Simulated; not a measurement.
# Ag in [Kr] 4d10 5s1: an all-electron calculation

Wanted: eigenvalues, radial structure and energy terms of neutral silver.

The numbers are computed with a radial shooting solver on a logarithmic mesh, Libxc functionals (scalar-relativistic Kohn-Sham, r2SCAN, spin-polarised, spherical densities, finite nucleus; open shells are filled with parallel spins first), except any that are marked as measured or tabulated.

### Step 1. The atom as given

```
element            : silver (Z = 47)
charge             : 0
electrons          : 47
configuration      : [Kr] 4d10 5s1
nuclear rms radius : 4.5454 fm
```

Outer shells as boxes (Hund's rule):

Ag
```
[Kr] core
4d [↑↓][↑↓][↑↓][↑↓][↑↓]
5s [↑ ]
```

### Step 2. Self-consistent calculation

Input:

```text
Z 47
configuration [Kr] 4d10 5s1 5p0 6s0 4f0 5d0
relativity scalar-relativistic
functional r2scan,r2scan
spin polarised
nucleus finite rms 4.5454 fm
c 137.035999084
```

The run is started by

```bash
> python run_ks.py task.json out
```

The same process makes all the runs of this session.

**Question.** What will this run give?

**Answer**, as computed:

| quantity | value |
| --- | --- |
| total energy | -5316.67557 hartree |
| exchange-correlation share of it | 2.81 % |
| −T/E | 1.0389 |
| highest occupied level | 5s up, -4.961 eV |
| most extended occupied level | 5s up, <r> = 3.13 bohr |
| radius at density 0.001 e/bohr³ | 4.25 bohr |
| maxima of the radial density | 4 |
| ionisation energy, NIST | 7.576 (exp.) eV |

What this shows: The radial density shows 4 maxima for 5 occupied principal shells; where shells overlap, one shows as a shoulder or not at all. −T/E is 1.039: with relativity the kinetic term as defined here no longer equals −E. Minus the highest eigenvalue, 4.961 eV, is 65 % of the tabulated ionisation energy (7.576 eV); the potential of a semilocal functional falls off too fast, so its top eigenvalue is too shallow. 

**Sources of the measured values.**

From NIST: ionisation energy of Ag 7.57623 eV.

The run behind this took 0.23 s of wall time on one thread (processor not recorded).
